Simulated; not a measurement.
**InCl: a listed cell, distorted in several ways**

A set of self-consistent runs on InCl under further strains and shifts, distortions that keep the symmetry, other functionals, to map its energy surface near the listed cell.

Program: an electronic-structure code. Level of theory: DFT PBE, scalar-relativistic, plane waves, PAW. These are calculated values, not measurements.

1 further run of the same task is left out (it didn't finish).

### Step 1. The system as given

It takes space group Cmcm (No. 63, orthorhombic). Conventional cell: a = 4.327 Å, b = 12.215 Å, c = 4.434 Å, α = 90.00°, β = 90.00°, γ = 90.00°. Around In (site symmetry m2m) lie 5 Cl at 2.82 to 3.16 Å. Around Cl (site symmetry m2m) lie 5 In at 2.82 to 3.16 Å.

As a file:

```
In Cl
1.0
     2.16344   -6.10764    0.00000
     2.16344    6.10764    0.00000
     0.00000    0.00000    4.43370
In Cl
2 2
Direct
  0.39030 0.60970 0.75000
  0.60970 0.39030 0.25000
  0.84043 0.15957 0.25000
  0.15957 0.84043 0.75000
```

The structure comes from the Materials Project (structure only).

### Step 2. A distortion that keeps the symmetry

Against the listed cell: strain xx, yy, zz, yz, xz, xy = +3.8, +0.0, +2.1, +0.0, +0.0, +0.0 %; atoms moved by 0.15 Å root mean square, at most 0.21 Å.

Input file input.yaml:

```yaml
crystal:
  lattice:
    - [2.2465768319, -6.1070258898, 0.0]
    - [2.2465768319, 6.1070258898, 0.0]
    - [0.0, 0.0, 4.5284445636]
  atoms:
    - { symbol: In, position: [0.3893297942, 0.6106702058, 0.75] }
    - { symbol: In, position: [0.6106702058, 0.3893297942, 0.25] }
    - { symbol: Cl, position: [0.8230879625, 0.1769120375, 0.25] }
    - { symbol: Cl, position: [0.1769120375, 0.8230879625, 0.75] }
basis:
  ecutwfc: 420
kpoints:
  mp_grid: { grid: [8, 8, 6] }
hamiltonian:
  xc: pbe
scf:
  occupations: { method: gaussian, width: 0.02 }
output:
  forces: true
  stress: true
  eigenvalues: true
```

Command:

```bash
dft run input.yaml --threads 1 --pin off --max-ram 1331MiB --backend cpu --events-out ev --progress --plain --runs-dir out
```

What it wrote, shortened:

```text
Warning: RAYON_NUM_THREADS=1 ignored (pool sized by the plan → 1); use --threads N
[...]
Pseudopotentials: kind: paw
Pseudopotential: In, paw, valence charge 13, recommended cutoff 420 eV (normal), In.paw
Pseudopotential: Cl, paw, valence charge 7, recommended cutoff 420 eV (normal), Cl.paw
Functional definition: PBE
[...]
Crystal: 4 atoms, lattice volume = 124.260 Å³
Basis set: ecut = 420 eV, 2429 PW (Γ), exchange–correlation on 90×90×64 points (8 copies of the dense FFT grid, shifted against one another)
Bands: 24, of which v1, the nominal top of the filled ones, is band 20 counted from 1 (19 counted from 0)
Symmetry: 8 space group operations
Space group: Cmcm (ITA 63), of the structure as read, at distance tolerance 5.0e-5 Å
k-points: 84 of 384
[...]
SCF iter   1: F=—  HF=-13357.841072 eV  |F-HF|=—  |Δ(HF+E_count)|=         —  Δρ=1.21e-3  dr2=2.69e-3  ethr=1.77e-3  ⟨swp⟩=6.8  Hψ=9426  notcnv=0
[...]
SCF iter   6: F=-13357.840174 eV  HF=-13357.840174 eV  |F-HF|=5.92e-8  |Δ(HF+E_count)|=   5.37e-7  Δρ=6.65e-6  dr2=5.60e-8  ethr=2.50e-10  ⟨swp⟩=6.0  Hψ=9287  notcnv=0
[...]
SCF converged after 6 iterations
Free energy (F): -13357.840174 eV
[...]
E sigma→0 (E₀):  -13357.840174 eV
Fermi energy:    5.341315 eV
[...]
--- Forces (eV/Å), atoms counted from 1 ---
  atom   1  In     0.00000000    -0.37180255     0.00000000
  atom   2  In     0.00000000     0.37180255     0.00000000
  atom   3  Cl     0.00000000    -0.83888008     0.00000000
  atom   4  Cl     0.00000000     0.83888008     0.00000000
[...]
--- Stress (GPa, compression-positive) ---
       -0.118174       0.000000       0.000000
        0.000000       4.136914       0.000000
        0.000000       0.000000       0.246150
  P = ⅓ Tr σ = 1.4216 GPa (14.216 kbar)
--- Band table (eV; the first three rows and the last of 84) ---
  k-point 0: bands = ["-10.6388", "-10.3276", "-9.2454", "-9.2367", "-9.2284", "-9.2166", "-9.1983", "-9.1755", "-9.1559", "-9.1071", "-9.0872", "-8.8507", "-0.2001", "0.2971", "0.5864", "1.0218", "1.1439", "2.1048", "2.1638", "4.3479", "8.2658", "8.6290", "8.6642", "9.7003"]
[...]
```

Run time: 24 s. Hardware: 1 thread of an x86-64 CPU, shared host; peak memory 0.52 GiB.

### Step 3. Changing settings: mp_grid.grid [3, 3, 2]

input.yaml, as its differences from that of step 2:

```diff
@@ -13,3 +13,3 @@
 kpoints:
-  mp_grid: { grid: [8, 8, 6] }
+  mp_grid: { grid: [3, 3, 2] }
 hamiltonian:
@@ -20,3 +20,3 @@
   forces: true
+  eigenvalues: true
   stress: true
-  eigenvalues: true
```

Command:

```bash
dft run input.yaml --threads 1 --pin off --max-ram 1331MiB --backend cpu --events-out ev --progress --plain --runs-dir out
```

What it wrote:

```text
Warning: RAYON_NUM_THREADS=1 ignored (pool sized by the plan → 1); use --threads N
Engine: dft, x86_64-unknown-linux-gnu
Pseudopotentials: kind: paw
Pseudopotential: In, paw, valence charge 13, recommended cutoff 420 eV (normal), In.paw
Pseudopotential: Cl, paw, valence charge 7, recommended cutoff 420 eV (normal), Cl.paw
Functional definition: PBE
  parameter kappa = 0.804
  parameter beta = 0.06672455060314922
  exchange = pbe_x(kappa = kappa, mu = beta*pi^2/3)
  correlation = pbe_c(beta = beta)
Crystal: 4 atoms, lattice volume = 124.260 Å³
Basis set: ecut = 420 eV, 2429 PW (Γ), exchange–correlation on 90×90×64 points (8 copies of the dense FFT grid, shifted against one another)
Bands: 24, of which v1, the nominal top of the filled ones, is band 20 counted from 1 (19 counted from 0)
Symmetry: 8 space group operations
Space group: Cmcm (ITA 63), of the structure as read, at distance tolerance 5.0e-5 Å
k-points: 8 of 18
Non-local potential: In, projectors of the file, l = 0: 2, l = 1: 2, l = 2: 2, l = 3: 2
Non-local potential: Cl, projectors of the file, l = 0: 2, l = 1: 2, l = 2: 2
PAW form: soft (Blöchl's): semilocal exchange-correlation on the pseudo side does not see the compensation charge
PAW one-centre angular grid: In, 590 points (default); XC on 64 Gauss nodes
PAW one-centre angular grid: Cl, 110 points (default); XC on 64 Gauss nodes
Initial density: superposition of atomic densities (neutral atoms: chi_scale 0, normalization atom), corrected by the library's trained network
Initial wavefunctions: pseudopotential atomic-orbital guess
Functional: x = pbe(κ = 0.804, μ = 0.2195149727645171), c = pbe(β = 0.06672455060314922)
SCF iter   1: F=—  HF=-13357.880766 eV  |F-HF|=—  |Δ(HF+E_count)|=         —  Δρ=1.32e-3  dr2=3.23e-3  ethr=1.77e-3  ⟨swp⟩=6.6  Hψ=876  notcnv=0
preconditioner: auto → Resta (q_TF=auto, 2.259 Å⁻¹)  ε∞=3.6  [insulator: Δε(μ)=2.030 eV  Ē_g=12.953 eV  σ=0.020 eV  W_gap=1.00  n_scr=26 (ndim 8)  ℏωp=21.1 eV  f_vac=0.039  D(μ)=0.00/eV (n_scr^D=0)  ε∞_Penn≈3.6]
SCF iter   2: F=—  HF=-13357.878054 eV  |F-HF|=—  |Δ(HF+E_count)|=   2.71e-3  Δρ=7.24e-4  dr2=1.11e-3  ethr=8.08e-6  ⟨swp⟩=2.1  Hψ=446  notcnv=0
SCF iter   3: F=—  HF=-13357.878211 eV  |F-HF|=—  |Δ(HF+E_count)|=   1.57e-4  Δρ=3.47e-4  dr2=1.21e-4  ethr=2.79e-6  ⟨swp⟩=2.0  Hψ=366  notcnv=0
SCF iter   4: F=—  HF=-13357.878189 eV  |F-HF|=—  |Δ(HF+E_count)|=   2.15e-5  Δρ=1.16e-4  dr2=1.64e-5  ethr=3.03e-7  ⟨swp⟩=2.1  Hψ=294  notcnv=0
SCF iter   5: F=—  HF=-13357.878195 eV  |F-HF|=—  |Δ(HF+E_count)|=   5.16e-6  Δρ=1.82e-5  dr2=7.28e-7  ethr=4.09e-8  ⟨swp⟩=2.0  Hψ=338  notcnv=0
SCF iter   6: F=-13357.878195 eV  HF=-13357.878195 eV  |F-HF|=4.31e-8  |Δ(HF+E_count)|=   8.03e-7  Δρ=9.56e-6  dr2=9.69e-8  ethr=2.50e-10  ⟨swp⟩=6.0  Hψ=908  notcnv=0
SCF 1 converged in 6 iterations: F = -13357.878195 eV  dr2 = 9.69e-8
SCF converged after 6 iterations
Free energy (F): -13357.878195 eV
Harris-Foulkes:  -13357.878195 eV  (|F-HF|=4.31e-8)
Internal energy: -13357.878195 eV  (E = F + TS)
E sigma→0 (E₀):  -13357.878195 eV
Fermi energy:    5.420032 eV
--- Per-component energies (eV) ---
  E_band       = -202.060841
  E_kinetic    = 799.724064
  E_local      = -3200.025825  (includes V_loc(G=0)·N_el)
  E_nonlocal   = 789.240058
  E_hartree    = 1217.622459
  E_xc         = -645.990080
  E_vxc        = -442.818375  (∫ρ·V_xc dr)
  E_paw        = -9617.894909  (= ΣΔE_a)
  E_vpaw       = -583.435063  (= ΣTr[D̂ρ^β])
  E_aug_tail   = 0.000231  (compensation charges beyond the density's cutoff)
  E_ewald      = -2700.554194
  E_smearing   = -0.000000  (= −TS)
  E_closure    = 0.000000  (closes the sum)
  Σ components = -13357.878195   (vs F -13357.878195, Δ=0.00e0)
--- Forces (eV/Å), atoms counted from 1 ---
  atom   1  In     0.00000000    -0.36512634     0.00000000
  atom   2  In     0.00000000     0.36512634     0.00000000
  atom   3  Cl     0.00000000    -0.82016423     0.00000000
  atom   4  Cl     0.00000000     0.82016423     0.00000000
  max |Σ_I F_I| component: 0.00e0 eV/Å
--- Stress (GPa, compression-positive) ---
       -0.076406       0.000000       0.000000
        0.000000       4.007525       0.000000
        0.000000       0.000000      -0.205904
  P = ⅓ Tr σ = 1.2417 GPa (12.417 kbar)
--- Band table (eV; the first three rows and the last of 8) ---
  k-point 0: bands = ["-10.6335", "-10.3268", "-9.2689", "-9.2602", "-9.2521", "-9.2405", "-9.2222", "-9.1988", "-9.1792", "-9.1288", "-9.1109", "-8.8673", "-0.2019", "0.2858", "0.5900", "1.0251", "1.1519", "2.1141", "2.1682", "4.3439", "8.2582", "8.6231", "8.6554", "9.6934"]
  k-point 1: bands = ["-10.4286", "-10.4286", "-9.2609", "-9.2609", "-9.2497", "-9.2497", "-9.1938", "-9.1938", "-9.1787", "-9.1787", "-8.9986", "-8.9986", "-0.5279", "-0.5279", "1.3243", "1.3243", "1.7848", "1.7848", "3.1626", "3.1626", "7.0780", "7.0780", "8.4508", "8.4508"]
  k-point 2: bands = ["-10.5110", "-10.3571", "-9.2565", "-9.2555", "-9.2485", "-9.2439", "-9.2267", "-9.2075", "-9.1773", "-9.1157", "-9.0860", "-8.9488", "-0.8465", "-0.2941", "1.2164", "1.4170", "1.5605", "2.0099", "2.7331", "4.4028", "6.4373", "7.9340", "8.1008", "9.1194"]
  k-point 7: bands = ["-10.4164", "-10.4164", "-9.2520", "-9.2520", "-9.2447", "-9.2447", "-9.1834", "-9.1834", "-9.1826", "-9.1826", "-9.0343", "-9.0343", "-0.7694", "-0.7694", "1.7169", "1.7169", "1.7637", "1.7637", "3.3183", "3.3183", "6.8316", "6.8316", "8.6948", "8.6948"]
```

It took 3.6 s on 1 thread of an x86-64 CPU, shared host; peak memory 0.37 GiB.

| run | ending | energy change | pressure (GPa) | gap (eV) | force (eV/Å) | cycles | time |
| --- | --- | --- | --- | --- | --- | --- | --- |
| step 2 | converged | 0 | 1.4 | 1.40 | 0.84 | 6 | 24 s |
| variant | converged | -9.5 meV/atom | 1.2 | 2.03 | 0.82 | 6 | 3.6 s |

Changing the k-point mesh moves the energy by -9.5 meV/atom, and the gap on the mesh goes from 1.40 to 2.03 eV. The energy is not variational in the mesh, so the sign tells nothing. A gap read on a mesh depends on which points the mesh holds, and a coarse mesh shifts the density too. Cost: 3.6 s against 24 s. The variant is not converged in its settings.

### Step 4. Functional and cell changed: PBEsol

What differs from the listed cell: strain xx, yy, zz, yz, xz, xy = +0.0, -0.5, +1.3, +0.0, +0.0, +0.0 %; atoms moved by 0.03 Å root mean square, at most 0.04 Å.

Input file input.yaml:

```yaml
crystal:
  lattice:
    - [2.1638686741, -6.0784421503, 0.0]
    - [2.1638686741, 6.0784421503, 0.0]
    - [0.0, 0.0, 4.4900487521]
  atoms:
    - { symbol: In, position: [0.3937268882, 0.6062731118, 0.75] }
    - { symbol: In, position: [0.6062731118, 0.3937268882, 0.25] }
    - { symbol: Cl, position: [0.840999937, 0.159000063, 0.25] }
    - { symbol: Cl, position: [0.159000063, 0.840999937, 0.75] }
basis:
  ecutwfc: 420
kpoints:
  mp_grid: { grid: [8, 8, 6] }
hamiltonian:
  xc: pbesol
scf:
  occupations: { method: gaussian, width: 0.02 }
output:
  forces: true
  stress: true
  eigenvalues: true
  populations: true
```

Command:

```bash
dft run input.yaml --threads 1 --pin off --max-ram 1331MiB --backend cpu --events-out ev --progress --plain --runs-dir out
```

What it wrote, shortened:

```text
Warning: RAYON_NUM_THREADS=1 ignored (pool sized by the plan → 1); use --threads N
[...]
Pseudopotentials: kind: paw
Pseudopotential: In, paw, valence charge 13, recommended cutoff 420 eV (normal), In.paw
Pseudopotential: Cl, paw, valence charge 7, recommended cutoff 420 eV (normal), Cl.paw
Functional definition: PBEsol
[...]
Crystal: 4 atoms, lattice volume = 118.115 Å³
Basis set: ecut = 420 eV, 2305 PW (Γ), exchange–correlation on 90×90×64 points (8 copies of the dense FFT grid, shifted against one another)
Bands: 24, of which v1, the nominal top of the filled ones, is band 20 counted from 1 (19 counted from 0)
Symmetry: 8 space group operations
Space group: Cmcm (ITA 63), of the structure as read, at distance tolerance 4.9e-5 Å
k-points: 84 of 384
[...]
SCF iter   1: F=—  HF=-13175.477683 eV  |F-HF|=—  |Δ(HF+E_count)|=         —  Δρ=4.43e-3  dr2=3.65e-2  ethr=1.77e-3  ⟨swp⟩=6.8  Hψ=9073  notcnv=0
[...]
SCF iter   7: F=-13175.463635 eV  HF=-13175.463635 eV  |F-HF|=2.21e-9  |Δ(HF+E_count)|=   9.42e-8  Δρ=2.14e-6  dr2=5.05e-9  ethr=2.50e-10  ⟨swp⟩=5.0  Hψ=7324  notcnv=0
[...]
SCF converged after 7 iterations
Free energy (F): -13175.463635 eV
[...]
E sigma→0 (E₀):  -13175.463635 eV
Fermi energy:    5.577644 eV
[...]
--- Forces (eV/Å), atoms counted from 1 ---
  atom   1  In     0.00000000     0.20805883     0.00000000
  atom   2  In     0.00000000    -0.20805883     0.00000000
  atom   3  Cl     0.00000000    -0.03452209     0.00000000
  atom   4  Cl     0.00000000     0.03452209     0.00000000
[...]
--- Stress (GPa, compression-positive) ---
       -1.666382       0.000000       0.000000
        0.000000      -1.535597       0.000000
        0.000000       0.000000      -1.738364
  P = ⅓ Tr σ = -1.6468 GPa (-16.468 kbar)
--- Band table (eV; the first three rows and the last of 84) ---
[... band rows left out ...]
[...]
--- Löwdin populations: 4 sites ---
  site symbol       q [e]
     0     In     12.7071
     1     In     12.7071
     2     Cl      7.2580
     3     Cl      7.2580
  spilling = 0.001743 (of n_electrons = 40.000000)
```

Run time: 30 s. Hardware: 1 thread of an x86-64 CPU, shared host; peak memory 0.51 GiB.

By site:

```csv
atom,Löwdin electrons
In1,12.71
In2,12.71
Cl3,7.26
Cl4,7.26
```

### Step 5. Changing settings: preconditioner kerker_dos

input.yaml, as its differences from that of step 4:

```diff
@@ -18,6 +18,6 @@
   occupations: { method: gaussian, width: 0.02 }
+  mixing: { preconditioner: kerker_dos }
 output:
   forces: true
+  eigenvalues: true
   stress: true
-  eigenvalues: true
-  populations: true
```

Command:

```bash
dft run input.yaml --threads 1 --pin off --max-ram 1331MiB --backend cpu --events-out ev --progress --plain --runs-dir out
```

What it wrote:

```text
Warning: RAYON_NUM_THREADS=1 ignored (pool sized by the plan → 1); use --threads N
Engine: dft, x86_64-unknown-linux-gnu
Pseudopotentials: kind: paw
Pseudopotential: In, paw, valence charge 13, recommended cutoff 420 eV (normal), In.paw
Pseudopotential: Cl, paw, valence charge 7, recommended cutoff 420 eV (normal), Cl.paw
Functional definition: PBEsol
  exchange = pbesol_x
  correlation = pbesol_c
Crystal: 4 atoms, lattice volume = 118.115 Å³
Basis set: ecut = 420 eV, 2305 PW (Γ), exchange–correlation on 90×90×64 points (8 copies of the dense FFT grid, shifted against one another)
Bands: 24, of which v1, the nominal top of the filled ones, is band 20 counted from 1 (19 counted from 0)
Symmetry: 8 space group operations
Space group: Cmcm (ITA 63), of the structure as read, at distance tolerance 4.9e-5 Å
k-points: 84 of 384
Non-local potential: In, projectors of the file, l = 0: 2, l = 1: 2, l = 2: 2, l = 3: 2
Non-local potential: Cl, projectors of the file, l = 0: 2, l = 1: 2, l = 2: 2
PAW form: soft (Blöchl's): semilocal exchange-correlation on the pseudo side does not see the compensation charge
PAW frozen core: In, regenerated for the run's functional, and the local potential with it (the file was generated under x = pbe(κ = 0.804, μ = 0.2195149727645171), c = pbe(β = 0.06672455060314922))
PAW frozen core: Cl, regenerated for the run's functional, and the local potential with it (the file was generated under x = pbe(κ = 0.804, μ = 0.2195149727645171), c = pbe(β = 0.06672455060314922))
PAW one-centre angular grid: In, 590 points (default); XC on 64 Gauss nodes
PAW one-centre angular grid: Cl, 110 points (default); XC on 64 Gauss nodes
Initial density: superposition of atomic densities (neutral atoms: chi_scale 0, normalization atom), corrected by the library's trained network
Initial wavefunctions: pseudopotential atomic-orbital guess
Functional: x = pbesol(κ = 0.804, μ = 0.12345679012345678), c = pbesol(β = 0.046)
SCF iter   1: F=—  HF=-13175.477683 eV  |F-HF|=—  |Δ(HF+E_count)|=         —  Δρ=4.43e-3  dr2=3.65e-2  ethr=1.77e-3  ⟨swp⟩=6.8  Hψ=9073  notcnv=0
SCF iter   2: F=—  HF=-13175.464791 eV  |F-HF|=—  |Δ(HF+E_count)|=   1.29e-2  Δρ=1.58e-3  dr2=4.53e-3  ethr=9.12e-5  ⟨swp⟩=2.1  Hψ=4682  notcnv=0
SCF iter   3: F=—  HF=-13175.463648 eV  |F-HF|=—  |Δ(HF+E_count)|=   1.14e-3  Δρ=5.77e-4  dr2=4.48e-4  ethr=1.13e-5  ⟨swp⟩=3.0  Hψ=4072  notcnv=0
SCF iter   4: F=—  HF=-13175.463621 eV  |F-HF|=—  |Δ(HF+E_count)|=   2.70e-5  Δρ=2.53e-4  dr2=6.65e-5  ethr=1.12e-6  ⟨swp⟩=2.9  Hψ=3506  notcnv=0
SCF iter   5: F=—  HF=-13175.463631 eV  |F-HF|=—  |Δ(HF+E_count)|=   1.05e-5  Δρ=8.99e-5  dr2=5.27e-6  ethr=1.66e-7  ⟨swp⟩=2.0  Hψ=2656  notcnv=0
SCF iter   6: F=—  HF=-13175.463635 eV  |F-HF|=—  |Δ(HF+E_count)|=   3.89e-6  Δρ=1.24e-5  dr2=1.06e-7  ethr=1.32e-8  ⟨swp⟩=2.0  Hψ=2688  notcnv=0
SCF iter   7: F=-13175.463635 eV  HF=-13175.463635 eV  |F-HF|=3.57e-9  |Δ(HF+E_count)|=   1.87e-7  Δρ=2.98e-6  dr2=8.68e-9  ethr=2.50e-10  ⟨swp⟩=5.1  Hψ=8119  notcnv=0
SCF 1 converged in 7 iterations: F = -13175.463635 eV  dr2 = 8.68e-9
SCF converged after 7 iterations
Free energy (F): -13175.463635 eV
Harris-Foulkes:  -13175.463635 eV  (|F-HF|=3.57e-9)
Internal energy: -13175.463635 eV  (E = F + TS)
E sigma→0 (E₀):  -13175.463635 eV
Fermi energy:    5.577645 eV
--- Per-component energies (eV) ---
  E_band       = -185.884150
  E_kinetic    = 797.263666
  E_local      = -3053.522181  (includes V_loc(G=0)·N_el)
  E_nonlocal   = 792.540822
  E_hartree    = 1150.738949
  E_xc         = -638.741034
  E_vxc        = -441.168640  (∫ρ·V_xc dr)
  E_paw        = -9440.715845  (= ΣΔE_a)
  E_vpaw       = -582.472620  (= ΣTr[D̂ρ^β])
  E_aug_tail   = 0.000237  (compensation charges beyond the density's cutoff)
  E_ewald      = -2783.656918
  E_core_change = 0.628669  (= ΣΔE_core)
  E_smearing   = -0.000000  (= −TS)
  E_closure    = 0.000000  (closes the sum)
  Σ components = -13175.463635   (vs F -13175.463635, Δ=0.00e0)
--- Forces (eV/Å), atoms counted from 1 ---
  atom   1  In     0.00000000     0.20802502     0.00000000
  atom   2  In     0.00000000    -0.20802502     0.00000000
  atom   3  Cl     0.00000000    -0.03449859     0.00000000
  atom   4  Cl     0.00000000     0.03449859     0.00000000
  max |Σ_I F_I| component: 6.94e-18 eV/Å
--- Stress (GPa, compression-positive) ---
       -1.666365       0.000000       0.000000
        0.000000      -1.535573       0.000000
        0.000000       0.000000      -1.738405
  P = ⅓ Tr σ = -1.6468 GPa (-16.468 kbar)
--- Band table (eV; the first three rows and the last of 84) ---
  k-point 0: bands = ["-10.0385", "-9.8120", "-8.8762", "-8.8532", "-8.8121", "-8.8045", "-8.7931", "-8.7760", "-8.7603", "-8.7505", "-8.6837", "-8.5660", "0.2853", "0.8893", "1.0647", "1.4116", "1.7395", "2.2538", "2.3127", "4.0649", "8.4990", "9.0251", "9.1721", "9.9219"]
  k-point 1: bands = ["-10.0031", "-9.8064", "-8.8728", "-8.8513", "-8.8106", "-8.8059", "-8.8007", "-8.7711", "-8.7573", "-8.7503", "-8.6902", "-8.5829", "0.2566", "0.4214", "0.8940", "1.7527", "1.8242", "2.2862", "2.6804", "4.1124", "8.0205", "8.7252", "8.9823", "9.8586"]
  k-point 2: bands = ["-9.9196", "-9.8053", "-8.8633", "-8.8488", "-8.8198", "-8.8134", "-8.7902", "-8.7633", "-8.7546", "-8.7544", "-8.6958", "-8.6261", "-0.0648", "-0.0369", "1.0883", "1.8573", "2.0326", "2.3209", "3.3058", "4.1492", "7.1826", "8.3560", "8.7263", "9.3028"]
  k-point 83: bands = ["-9.8174", "-9.8174", "-8.8287", "-8.8287", "-8.8130", "-8.8130", "-8.7651", "-8.7651", "-8.7595", "-8.7595", "-8.7349", "-8.7349", "-0.6094", "-0.6094", "2.2103", "2.2103", "2.2995", "2.2995", "3.9345", "3.9345", "6.8282", "6.8282", "9.2175", "9.2175"]
```

It took 24 s on 1 thread of an x86-64 CPU, shared host; peak memory 0.51 GiB.

| run | ending | energy change | pressure (GPa) | gap (eV) | force (eV/Å) | cycles | time |
| --- | --- | --- | --- | --- | --- | --- | --- |
| step 4 | converged | 0 | -1.6 | 1.06 | 0.21 | 7 | 30 s |
| variant | converged | 0.0 meV/atom | -1.6 | 1.06 | 0.21 | 7 | 24 s |

Energy and cycle count are those of the reference, so the change (mixing) left the result and the number of cycles as they were.

[end of part 1 of 2]
